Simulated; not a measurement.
# Ga2Cu: squeezing one contact

How do energy and force answer when the Ga1–Ga2 bond of Ga2Cu is squeezed or stretched? The runs shown use LAPW and crystal datasets. Companion runs by PAW are cited. Its runs: the reference run (LAPW); shortest bond scaled by 1 (crystal datasets); shortest bond scaled by 1.1 (LAPW); shortest bond scaled by 0.76 (LAPW); shortest bond scaled by 0.7 (LAPW and crystal datasets).

Computed with an electronic-structure code (DFT PBE, with the methods named in each step, unless a step's input says otherwise).

6 further runs of the same task are left out: 5 for a broken database entry, 1 that didn't finish.

### 1 Starting point

It takes space group P4/mmm (No. 123, tetragonal). The conventional cell has a = 2.830 Å, b = 2.830 Å, c = 5.839 Å, α = 90.00°, β = 90.00°, γ = 90.00°. Ga (site symmetry 4mm) has 1 Ga at 2.39 Å and 4 Cu at 2.64 Å as nearest neighbours. Cu (site symmetry 4/mmm) is surrounded by 8 Ga at 2.64 Å and 4 Cu at 2.83 Å.

Coordinates:

```
Ga Cu
1.0
     2.83000    0.00000    0.00000
     0.00000    2.83000    0.00000
     0.00000    0.00000    5.83900
Ga Cu
2 1
Cartesian
  1.4150 1.4150 1.7225
  1.4150 1.4150 4.1165
  0.0000 0.0000 0.0000
```

Atoms are numbered in the order of the input: Ga1, Ga2, Cu3.

### 2 The bond as given, LAPW

Input file input.yaml:

```yaml
crystal:
  lattice:
    - [2.83, 0.0, 0.0]
    - [0.0, 2.83, 0.0]
    - [0.0, 0.0, 5.839]
  atoms:
    - { symbol: Ga, position: [0.5, 0.5, 0.295] }
    - { symbol: Ga, position: [0.5, 0.5, 0.705] }
    - { symbol: Cu, position: [0.0, 0.0, 0.0] }
kpoints:
  mp_grid: { grid: [11, 11, 5] }
scf:
  occupations: { method: fermi_dirac, width: 0.05 }
hamiltonian:
  xc: pbe
  pseudopotentials: { kind: all_electron, lapw: { basis_error: 0.001 } }
output:
  forces: true
  stress: true
  eigenvalues: true
  populations: true
```

Run with:

```sh
$ dft run input.yaml --threads 1 --pin off --max-ram 3072MiB --backend cpu --events-out ev --progress --plain --runs-dir out
```

The log of the run (excerpt; [...] marks lines left out):

```text
Ga: projections on atomic orbitals take those of the free atom 1s2 2s2 2p6 3s2 3p6 3d10 4s2 4p1, of charge +0.00 (hamiltonian.pseudopotentials.projection_atoms)
Cu: projections on atomic orbitals take those of the free atom 1s2 2s2 2p6 3s2 3p6 3d10 4s1, of charge +0.00 (hamiltonian.pseudopotentials.projection_atoms)
LAPW: plane waves up to 9.449 Å⁻¹, error target 1.0e-3 eV per atom; small_component_spin mean_spin; Cu in spheres of 1.202 Å, 19 of its electrons in bands, Dirac shells []; Ga in spheres of 1.197 Å, 21 of its electrons in bands, Dirac shells []
[...]
Pseudopotentials: kind: all_electron
Pseudopotential: Ga, LAPW, valence charge 21, Koelling and Harmon's equation, gaussian nucleus
Pseudopotential: Cu, LAPW, valence charge 19, Koelling and Harmon's equation, gaussian nucleus
Functional definition: PBE
[...]
Crystal: 3 atoms, lattice volume = 46.764 Å³
Basis set: ecut = 340.14118842733444 eV, 661 PW (Γ), exchange–correlation at level 2
Bands: 37, of which v1, the nominal top of the filled ones, is band 31 counted from 1 (30 counted from 0)
Symmetry: 16 space group operations
Space group: P4/mmm (ITA 123), of the structure as read, at distance tolerance 3.6e-5 Å
k-points: 63 of 605
[...]
SCF iter   1: F=—  HF=-150835.824340 eV  |F-HF|=—  |Δ(HF+E_count)|=         —  Δρ=6.28e-2  dr2=3.31e0  ethr=5.42e-3  ⟨swp⟩=2.0  Hψ=14517  notcnv=0
[...]
the basis was enlarged: its passes take 86.0 KiB over the memory plan, 1 of 1 planned eigensolver slots
[...]
SCF iter  12: F=-150834.163874 eV  HF=-150834.163874 eV  |F-HF|=1.39e-7  |Δ(HF+E_count)|=   1.11e-7  Δρ=5.91e-6  dr2=5.63e-8  ethr=6.62e-10  ⟨swp⟩=2.0  Hψ=6550  notcnv=0
[...]
SCF converged after 12 iterations
Free energy (F): -150834.163874 eV
[...]
E sigma→0 (E₀):  -150834.160243 eV
Entropy (-TS):   -0.007263 eV (-2.421 meV/atom)
Fermi energy:    13.942524 eV
[...]
--- Forces (eV/Å), atoms counted from 1 ---
  atom   1  Ga     0.00000000     0.00000000    -1.00976039
  atom   2  Ga     0.00000000     0.00000000     1.00976039
  atom   3  Cu    -0.00000000    -0.00000000     0.00000000
[...]
--- Stress (GPa, compression-positive) ---
       -0.256123       0.000000       0.000000
        0.000000      -0.256123       0.000000
        0.000000       0.000000       4.980182
  P = ⅓ Tr σ = 1.4893 GPa (14.893 kbar)
--- Band table (eV; the first three rows and the last of 63) ---
[...]
--- Löwdin populations: 3 sites ---
  site symbol       q [e]
     0     Ga     31.3346
     1     Ga     31.3346
     2     Cu     28.2215
  spilling = 0.001201 (of n_electrons = 91.000000)
```

Run time: 45 s. Hardware: 1 thread of Arm Neoverse V1, shared host; peak memory 0.5 GiB.

This run gives: pressure 1.49 GPa; no gap; largest force 1.010 eV/Å.

### 3 Shortest bond scaled by 1, crystal datasets

Edit input.yaml of step 2 so:

```diff
@@ -15,3 +15,3 @@
   xc: pbe
-  pseudopotentials: { kind: all_electron, lapw: { basis_error: 0.001 } }
+  pseudopotentials: { kind: all_electron, datasets: crystal }
 output:
@@ -20,2 +20,2 @@
   eigenvalues: true
-  populations: true
+  efg: { contact_densities: true }
```

Run with:

```sh
$ dft run input.yaml --threads 1 --pin off --max-ram 3072MiB --backend cpu --events-out ev --progress --plain --runs-dir out
```

The log of the run:

```text
hamiltonian.pseudopotentials.datasets: crystal makes datasets for this crystal and solves the spheres of its atoms anew in each pass: cutoff 320.0 eV, the density's 1280.0 eV; for an error of 0.50 meV an atom under PBE, 1.5 meV for the cell; an energy difference from a run of another recipe may be off by several times the error for the cell, under r2SCAN by more, where some 0.1 meV an atom stays at smaller errors; Cu in spheres of 1.376 Å, 11 of its electrons in bands; Ga in spheres of 1.196 Å, 13 of its electrons in bands
band count auto-derived: 24 (N_el = 37.0; filled up to band 19; 23 by the electrons, moments and atoms)
Engine: dft
[... 1 set-up line as earlier in the session ...]
Pseudopotential: Ga, paw, valence charge 13, recommended cutoff 320 eV (normal), Koelling and Harmon's equation, gaussian nucleus
Pseudopotential: Cu, paw, valence charge 11, recommended cutoff 320 eV (normal), Koelling and Harmon's equation, gaussian nucleus
[... 1 set-up line as earlier in the session ...]
  parameter kappa = 0.804
  parameter beta = 0.06672455060314922
  exchange = pbe_x(kappa = kappa, mu = beta*pi^2/3)
  correlation = pbe_c(beta = beta)
Crystal: 3 atoms, lattice volume = 46.764 Å³
Basis set: ecut = 320 eV, 617 PW (Γ), exchange–correlation on 36×36×72 points (8 copies of the dense FFT grid, shifted against one another)
Bands: 24, of which v1, the nominal top of the filled ones, is band 19 counted from 1 (18 counted from 0)
[... 2 set-up lines as earlier in the session ...]
k-points: 63 of 605
Non-local potential: Ga, projectors of the file, l = 0: 1, l = 1: 1, l = 2: 2
Non-local potential: Cu, projectors of the file, l = 0: 1, l = 1: 1, l = 2: 2
PAW form: soft (Blöchl's): semilocal exchange-correlation on the pseudo side does not see the compensation charge
PAW one-centre angular grid: Ga, 590 points (default); XC on its mesh's 1871 points in the sphere
PAW one-centre angular grid: Cu, 590 points (default); XC on its mesh's 1925 points in the sphere
Initial density: superposition of atomic densities (neutral atoms: chi_scale 0, normalization atom)
Initial wavefunctions: pseudopotential atomic-orbital guess
Functional: x = pbe(κ = 0.804, μ = 0.2195149727645171), c = pbe(β = 0.06672455060314922)
iter 1 solved again at ethr=2.56e-2 eV; its pass at ethr=1.00e-1 eV (dr2=9.47e0 eV) is discarded
SCF iter   1: F=—  HF=-150835.657234 eV  |F-HF|=—  |Δ(HF+E_count)|=         —  Δρ=1.31e-1  dr2=9.46e0  ethr=2.56e-2  ⟨swp⟩=2.1  Hψ=7371  notcnv=0
preconditioner: auto → Kerker (q_TF=auto, 2.624 Å⁻¹)  [metal: Δε(μ)=0.066 eV  Ē_g=14.432 eV  σ=0.050 eV  W_gap=0.30  n_scr=16 (ndim 8)  ℏωp=33.0 eV  f_vac=0.000  D(μ)=1.38/eV (n_scr^D=8)]
SCF iter   2: F=—  HF=-150836.080053 eV  |F-HF|=—  |Δ(HF+E_count)|=   4.23e-1  Δρ=5.50e-2  dr2=1.94e0  ethr=2.56e-2  ⟨swp⟩=3.2  Hψ=3769  notcnv=0  defer=3
iter 3 solved again at ethr=5.20e-4 eV; its pass at ethr=5.24e-3 eV (dr2=1.92e-1 eV) is discarded
SCF iter   3: F=—  HF=-150834.262274 eV  |F-HF|=—  |Δ(HF+E_count)|=    1.82e0  Δρ=2.13e-2  dr2=1.93e-1  ethr=5.20e-4  ⟨swp⟩=2.0  Hψ=6532  notcnv=0  defer=2
SCF iter   4: F=—  HF=-150834.183187 eV  |F-HF|=—  |Δ(HF+E_count)|=   7.91e-2  Δρ=1.52e-2  dr2=1.28e-1  ethr=5.20e-4  ⟨swp⟩=3.1  Hψ=3185  notcnv=0  defer=2
SCF iter   5: F=—  HF=-150834.159653 eV  |F-HF|=—  |Δ(HF+E_count)|=   2.35e-2  Δρ=4.62e-3  dr2=9.16e-3  ethr=3.46e-4  ⟨swp⟩=3.0  Hψ=3972  notcnv=0  defer=1
SCF iter   6: F=—  HF=-150834.162972 eV  |F-HF|=—  |Δ(HF+E_count)|=   3.32e-3  Δρ=2.29e-3  dr2=2.85e-3  ethr=2.48e-5  ⟨swp⟩=3.0  Hψ=3003  notcnv=0  defer=1
SCF iter   7: F=—  HF=-150834.165018 eV  |F-HF|=—  |Δ(HF+E_count)|=   2.05e-3  Δρ=1.36e-3  dr2=1.27e-3  ethr=7.70e-6  ⟨swp⟩=2.1  Hψ=2699  notcnv=0  defer=1
SCF iter   8: F=—  HF=-150834.164796 eV  |F-HF|=—  |Δ(HF+E_count)|=   2.22e-4  Δρ=5.60e-4  dr2=2.50e-4  ethr=3.44e-6  ⟨swp⟩=2.0  Hψ=3294  notcnv=0  defer=1
SCF iter   9: F=—  HF=-150834.164751 eV  |F-HF|=—  |Δ(HF+E_count)|=   4.58e-5  Δρ=2.20e-4  dr2=4.79e-5  ethr=6.75e-7  ⟨swp⟩=2.1  Hψ=2698  notcnv=0  defer=1
SCF iter  10: F=—  HF=-150834.164744 eV  |F-HF|=—  |Δ(HF+E_count)|=   7.16e-6  Δρ=3.62e-5  dr2=2.03e-6  ethr=1.30e-7  ⟨swp⟩=2.8  Hψ=2779  notcnv=0  defer=1
SCF iter  11: F=—  HF=-150834.164743 eV  |F-HF|=—  |Δ(HF+E_count)|=   3.54e-7  Δρ=2.06e-5  dr2=3.05e-7  ethr=5.48e-9  ⟨swp⟩=2.8  Hψ=2786  notcnv=0
SCF iter  12: F=-150834.164743 eV  HF=-150834.164743 eV  |F-HF|=6.43e-9  |Δ(HF+E_count)|=   5.58e-8  Δρ=3.52e-6  dr2=1.37e-8  ethr=8.24e-10  ⟨swp⟩=3.0  Hψ=3022  notcnv=0
SCF 1 converged in 12 iterations: F = -150834.164743 eV  dr2 = 1.37e-8
  Residual-converged pass: ⟨swp⟩=3.0  Hψ=3498  notcnv=0  max |occ|·‖R‖ = 5.8e-6 eV (tolerance 6.5e-6 eV)  dr2=1.33e-8  dr2_onsite=1.01e-9  max |Δocc| = 3.9e-10
SCF converged after 12 iterations
Free energy (F): -150834.164743 eV
Harris-Foulkes:  -150834.164744 eV  (|F-HF|=6.43e-9)
Internal energy: -150834.157480 eV  (E = F + TS)
E sigma→0 (E₀):  -150834.161112 eV
Entropy (-TS):   -0.007264 eV (-2.421 meV/atom)
Past the cutoff: the bands carry plane waves up to 1.75 times it, of which those up to 1.5 times it add -0.000301 eV an atom, each by itself; the spheres take 0.000366 eV an atom off the energy for waves past 1.75 times it
By the cutoff:   a pressure is off by up to 0.009 GPa (1.2 times the spheres' own share and the shells' term, over an atom's volume, and 0.004 GPa: a bound that held against runs at twice the plane waves)
Past the cutoffs: a stress includes 0.0020 GPa for waves and charges beyond them, in addition to the slope of what the spheres take
In the spheres:  the bands' charges fall short by 1.9e-6 e at most (sound up to 1e-3)
Fermi energy:    13.942594 eV
--- Per-component energies (eV) ---
  The terms above E_closure are by the made datasets' own strengths, without shells solved beside the bands.
--- Forces (eV/Å), atoms counted from 1 ---
  atom   1  Ga    -0.00000000     0.00000000    -1.00980051
  atom   2  Ga    -0.00000000     0.00000000     1.00980051
  atom   3  Cu     0.00000000     0.00000000     0.00000000
  max |Σ_I F_I| component: 6.94e-18 eV/Å
--- Stress (GPa, compression-positive) ---
       -0.259458       0.000000       0.000000
        0.000000      -0.259458       0.000000
        0.000000       0.000000       4.979078
  P = ⅓ Tr σ = 1.4867 GPa (14.867 kbar)
--- PAW observables at the nuclei: V_zz in 10²¹ V/m², potentials from the cell's mean, atoms counted from 1 ---
  atom   1  Ga V_zz =    -6.128298   η = 0.0000   by run symmetry: allowed
            electrostatic potential = -4135.122634 V   contact ρ = 187497.277840 e/Å³
  atom   2  Ga V_zz =    -6.128298   η = -0.0000   by run symmetry: allowed
            electrostatic potential = -4135.122634 V   contact ρ = 187497.277840 e/Å³
  atom   3  Cu V_zz =    +0.107788   η = 0.0000   by run symmetry: allowed
            electrostatic potential = -3758.332992 V   contact ρ = 147630.819737 e/Å³
--- Band table (eV; the first three rows and the last of 63) ---
  k-point 0: bands = ["-1.3488", "-1.2631", "-1.2059", "-1.0143", "-1.0143", "-0.8985", "-0.8706", "-0.8464", "-0.8078", "-0.8078", "2.6272", "6.5272", "7.7609", "9.9189", "10.6889", "10.7385", "10.7385", "11.0733", "20.2408", "20.5321", "20.5321"]
  k-point 1: bands = ["-1.3350", "-1.2610", "-1.2080", "-1.0119", "-1.0119", "-0.9092", "-0.8700", "-0.8470", "-0.8104", "-0.8104", "2.8042", "5.4547", "8.9483", "9.9189", "10.7359", "10.7359", "10.8800", "11.0733", "18.0353", "20.7552", "20.7552"]
  k-point 2: bands = ["-1.3112", "-1.2573", "-1.2117", "-1.0077", "-1.0077", "-0.9280", "-0.8689", "-0.8481", "-0.8147", "-0.8147", "3.3342", "4.2451", "9.8453", "9.9190", "10.7317", "10.7317", "11.0733", "11.9252", "15.4679", "21.4059", "21.4059"]
  k-point 62: bands = ["-1.1765", "-1.1712", "-1.1617", "-1.1610", "-1.1259", "-0.9273", "-0.9267", "-0.7638", "-0.7452", "-0.6888", "8.8345", "9.5146", "9.7443", "10.6679", "11.2507", "11.3214", "12.4075", "12.9994", "14.1363", "14.3889", "15.4805"]
```

It took 18 s on 1 thread of Arm Neoverse V1, shared host; peak memory 0.6 GiB.

Result: pressure 1.49 GPa; no gap; largest force 1.010 eV/Å; Vzz Ga1 -6.13 (η = 0.00), Cu3 0.11 (η = 0.00) (10²¹ V/m²).

### 4 Shortest bond scaled by 1.1, LAPW

Input file input.yaml:

```yaml
crystal:
  lattice:
    - [2.83, 0.0, 0.0]
    - [0.0, 2.83, 0.0]
    - [0.0, 0.0, 5.839]
  atoms:
    - { symbol: Ga, position: [0.5, 0.5, 0.2745] }
    - { symbol: Ga, position: [0.5, 0.5, 0.7255] }
    - { symbol: Cu, position: [0.0, 0.0, 0.0] }
kpoints:
  mp_grid: { grid: [11, 11, 5] }
scf:
  occupations: { method: fermi_dirac, width: 0.05 }
hamiltonian:
  xc: pbe
  pseudopotentials: { kind: all_electron, lapw: { basis_error: 0.001 } }
output:
  forces: true
  stress: true
  eigenvalues: true
  populations: true
```

Run with:

```sh
$ dft run input.yaml --threads 1 --pin off --max-ram 3072MiB --backend cpu --events-out ev --progress --plain --runs-dir out
```

The log of the run (excerpt; [...] marks lines left out):

```text
Ga: projections on atomic orbitals take those of the free atom 1s2 2s2 2p6 3s2 3p6 3d10 4s2 4p1, of charge +0.00 (hamiltonian.pseudopotentials.projection_atoms)
Cu: projections on atomic orbitals take those of the free atom 1s2 2s2 2p6 3s2 3p6 3d10 4s1, of charge +0.00 (hamiltonian.pseudopotentials.projection_atoms)
LAPW: plane waves up to 8.726 Å⁻¹, error target 1.0e-3 eV per atom; small_component_spin mean_spin; Cu in spheres of 1.286 Å, 19 of its electrons in bands, Dirac shells []; Ga in spheres of 1.277 Å, 21 of its electrons in bands, Dirac shells []
[...]
[... 4 set-up lines as earlier in the session ...]
[...]
Crystal: 3 atoms, lattice volume = 46.764 Å³
[...]
SCF iter   9: F=-150834.179384 eV  HF=-150834.179384 eV  |F-HF|=5.85e-9  |Δ(HF+E_count)|=   1.60e-8  Δρ=2.32e-6  dr2=3.67e-9  ethr=1.91e-10  ⟨swp⟩=2.5  Hψ=6638  notcnv=0
[...]
SCF converged after 9 iterations
Free energy (F): -150834.179384 eV
[...]
E sigma→0 (E₀):  -150834.176588 eV
Entropy (-TS):   -0.005590 eV (-1.863 meV/atom)
Fermi energy:    13.980320 eV
[...]
--- Forces (eV/Å), atoms counted from 1 ---
  atom   1  Ga     0.00000000     0.00000000     0.73725597
  atom   2  Ga     0.00000000     0.00000000    -0.73725597
  atom   3  Cu    -0.00000000     0.00000000     0.00000000
[...]
--- Stress (GPa, compression-positive) ---
        3.784518       0.000000       0.000000
        0.000000       3.784518       0.000000
        0.000000       0.000000       1.460995
  P = ⅓ Tr σ = 3.0100 GPa (30.100 kbar)
--- Band table (eV; the first three rows and the last of 63) ---
[...]
--- Löwdin populations: 3 sites ---
  site symbol       q [e]
     0     Ga     31.3397
     1     Ga     31.3397
     2     Cu     28.2011
  spilling = 0.001314 (of n_electrons = 91.000000)
```

It took 35 s on 1 thread of Arm Neoverse V1, shared host; peak memory 0.51 GiB.

This run gives: pressure 3.01 GPa; no gap; largest force 0.737 eV/Å.

### 5 Shortest bond scaled by 0.76, LAPW

Edit input.yaml of step 4 so:

```diff
@@ -6,4 +6,4 @@
   atoms:
-    - { symbol: Ga, position: [0.5, 0.5, 0.2745] }
-    - { symbol: Ga, position: [0.5, 0.5, 0.7255] }
+    - { symbol: Ga, position: [0.5, 0.5, 0.3442] }
+    - { symbol: Ga, position: [0.5, 0.5, 0.6558] }
     - { symbol: Cu, position: [0.0, 0.0, 0.0] }
```

Run with:

```sh
$ dft run input.yaml --threads 1 --pin off --max-ram 3072MiB --backend cpu --events-out ev --progress --plain --runs-dir out
```

The log of the run (excerpt; [...] marks lines left out):

```text
Ga: projections on atomic orbitals take those of the free atom 1s2 2s2 2p6 3s2 3p6 3d10 4s2 4p1, of charge +0.00 (hamiltonian.pseudopotentials.projection_atoms)
Cu: projections on atomic orbitals take those of the free atom 1s2 2s2 2p6 3s2 3p6 3d10 4s1, of charge +0.00 (hamiltonian.pseudopotentials.projection_atoms)
LAPW: plane waves up to 13.039 Å⁻¹, error target 1.0e-3 eV per atom; small_component_spin mean_spin; Cu in spheres of 0.910 Å, 19 of its electrons in bands, Dirac shells []; Ga in spheres of 0.910 Å, 21 of its electrons in bands, Dirac shells []
[...]
[... 4 set-up lines as earlier in the session ...]
[...]
Crystal: 3 atoms, lattice volume = 46.764 Å³
[...]
SCF converged after 12 iterations
Free energy (F): -150830.644502 eV
[...]
E sigma→0 (E₀):  -150830.639053 eV
Entropy (-TS):   -0.010899 eV (-3.633 meV/atom)
Fermi energy:    13.955270 eV
[...]
--- Forces (eV/Å), atoms counted from 1 ---
  atom   1  Ga     0.00000000     0.00000000   -15.46840766
  atom   2  Ga     0.00000000     0.00000000    15.46840766
  atom   3  Cu    -0.00000000     0.00000000     0.00000000
[...]
--- Stress (GPa, compression-positive) ---
       -3.635102       0.000000       0.000000
        0.000000      -3.635102       0.000000
        0.000000       0.000000      79.939419
  P = ⅓ Tr σ = 24.2231 GPa (242.231 kbar)
--- Band table (eV; the first three rows and the last of 63) ---
[...]
--- Löwdin populations: 3 sites ---
  site symbol       q [e]
     0     Ga     31.2997
     1     Ga     31.2997
     2     Cu     28.2998
  spilling = 0.001107 (of n_electrons = 91.000000)
```

Run time: 100 s. Hardware: 1 thread of Arm Neoverse V1, shared host; peak memory 0.82 GiB.

In short: pressure 24.22 GPa; no gap; largest force 15.468 eV/Å.

### 6 Shortest bond scaled by 0.7, LAPW

Edit input.yaml of step 5 so:

```diff
@@ -6,4 +6,4 @@
   atoms:
-    - { symbol: Ga, position: [0.5, 0.5, 0.3442] }
-    - { symbol: Ga, position: [0.5, 0.5, 0.6558] }
+    - { symbol: Ga, position: [0.5, 0.5, 0.3565] }
+    - { symbol: Ga, position: [0.5, 0.5, 0.6435] }
     - { symbol: Cu, position: [0.0, 0.0, 0.0] }
```

Run with:

```sh
$ dft run input.yaml --threads 1 --pin off --max-ram 3072MiB --backend cpu --events-out ev --progress --plain --runs-dir out
```

The log of the run (excerpt; [...] marks lines left out):

```text
Ga: projections on atomic orbitals take those of the free atom 1s2 2s2 2p6 3s2 3p6 3d10 4s2 4p1, of charge +0.00 (hamiltonian.pseudopotentials.projection_atoms)
Cu: projections on atomic orbitals take those of the free atom 1s2 2s2 2p6 3s2 3p6 3d10 4s1, of charge +0.00 (hamiltonian.pseudopotentials.projection_atoms)
LAPW: plane waves up to 14.296 Å⁻¹, error target 1.0e-3 eV per atom; small_component_spin mean_spin; Cu in spheres of 0.838 Å, 25 of its electrons in bands, Dirac shells []; Ga in spheres of 0.838 Å, 21 of its electrons in bands, Dirac shells []
[...]
[... 2 set-up lines as earlier in the session ...]
Pseudopotential: Cu, LAPW, valence charge 25, Koelling and Harmon's equation, gaussian nucleus
[... 1 set-up line as earlier in the session ...]
[...]
Crystal: 3 atoms, lattice volume = 46.764 Å³
[...]
SCF iter  14: F=-150827.712556 eV  HF=-150827.712556 eV  |F-HF|=1.40e-9  |Δ(HF+E_count)|=   1.49e-8  Δρ=1.19e-6  dr2=8.04e-10  ethr=6.33e-11  ⟨swp⟩=2.6  Hψ=7225  notcnv=0
[...]
SCF converged after 14 iterations
Free energy (F): -150827.712556 eV
[...]
E sigma→0 (E₀):  -150827.708353 eV
Entropy (-TS):   -0.008406 eV (-2.802 meV/atom)
Fermi energy:    13.870957 eV
[...]
--- Forces (eV/Å), atoms counted from 1 ---
  atom   1  Ga     0.00000000     0.00000000   -26.33433203
  atom   2  Ga    -0.00000000     0.00000000    26.33433203
  atom   3  Cu    -0.00000000    -0.00000000     0.00000000
[...]
--- Stress (GPa, compression-positive) ---
       -3.222965       0.000000       0.000000
        0.000000      -3.222965       0.000000
        0.000000       0.000000     133.711600
  P = ⅓ Tr σ = 42.4219 GPa (424.219 kbar)
--- Band table (eV; the first three rows and the last of 63) ---
[...]
--- Löwdin populations: 3 sites ---
  site symbol       q [e]
     0     Ga     31.2817
     1     Ga     31.2817
     2     Cu     28.3352
  spilling = 0.001115 (of n_electrons = 91.000000)
```

Run time: 2.8 min. Hardware: 1 thread of Arm Neoverse V1, shared host; peak memory 1 GiB.

This run gives: pressure 42.42 GPa; no gap; largest force 26.334 eV/Å.

(Part 1 of 2 ends here.)
